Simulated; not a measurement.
# ZrTaC2 (R-3m): equation of state

How stiff is ZrTaC2 in PBEsol, and what volume does it want? The cell is scaled to several volumes.

All numbers are computed with an electronic-structure code; they aren't measurements. Logs are shortened: lines on timing, memory, paths and dates and some standing lists are left out, and cuts for length are marked.

## 1. The crystal as given

Symmetry: R-3m, No. 166, trigonal system. Conventional cell: a = 3.233 Å, b = 3.233 Å, c = 15.919 Å, α = 90.00°, β = 90.00°, γ = 120.00°. Ta (site symmetry -3m) has 6 C at 2.25 Å as nearest neighbours. Zr (site symmetry -3m) has 6 C at 2.33 Å as nearest neighbours. C (site symmetry 3m) has 3 Ta at 2.25 Å and 3 Zr at 2.33 Å as nearest neighbours.

The cell comes from a database or a generator and needn't be the stable form of this composition.

## 2. Equation of state, PBEsol

Potentials or basis: all-electron LAPW, scalar-relativistic.

No new run: the results of the series are fitted here.

What came out:

```
Equilibrium volume                        : 11.74 Å³/atom
Bulk modulus at fixed shape and positions : 288 GPa
Pressure derivative of the bulk modulus   : 4.1
```

Energy against volume, from the lowest point:
```
volume (Å³/atom)  energy (meV/atom)
          11.285              17.03
          11.525               3.66
          11.765               0.00
          12.005               5.08
          12.245              18.03
          12.485              38.09
          12.725              64.53
```

Caveat: the cell was scaled at fixed shape and fractional positions, which overstates the stiffness of a crystal with free parameters, most of all of layers and chains. The run has no spin-orbit coupling, so splittings on Ta are missing.

Time and hardware: the PBEsol equation of state behind this (4 atoms in its input) needed 5.3 min on 2 threads of Arm Neoverse V2. The host was shared, so the time is rough. The program was a development build.
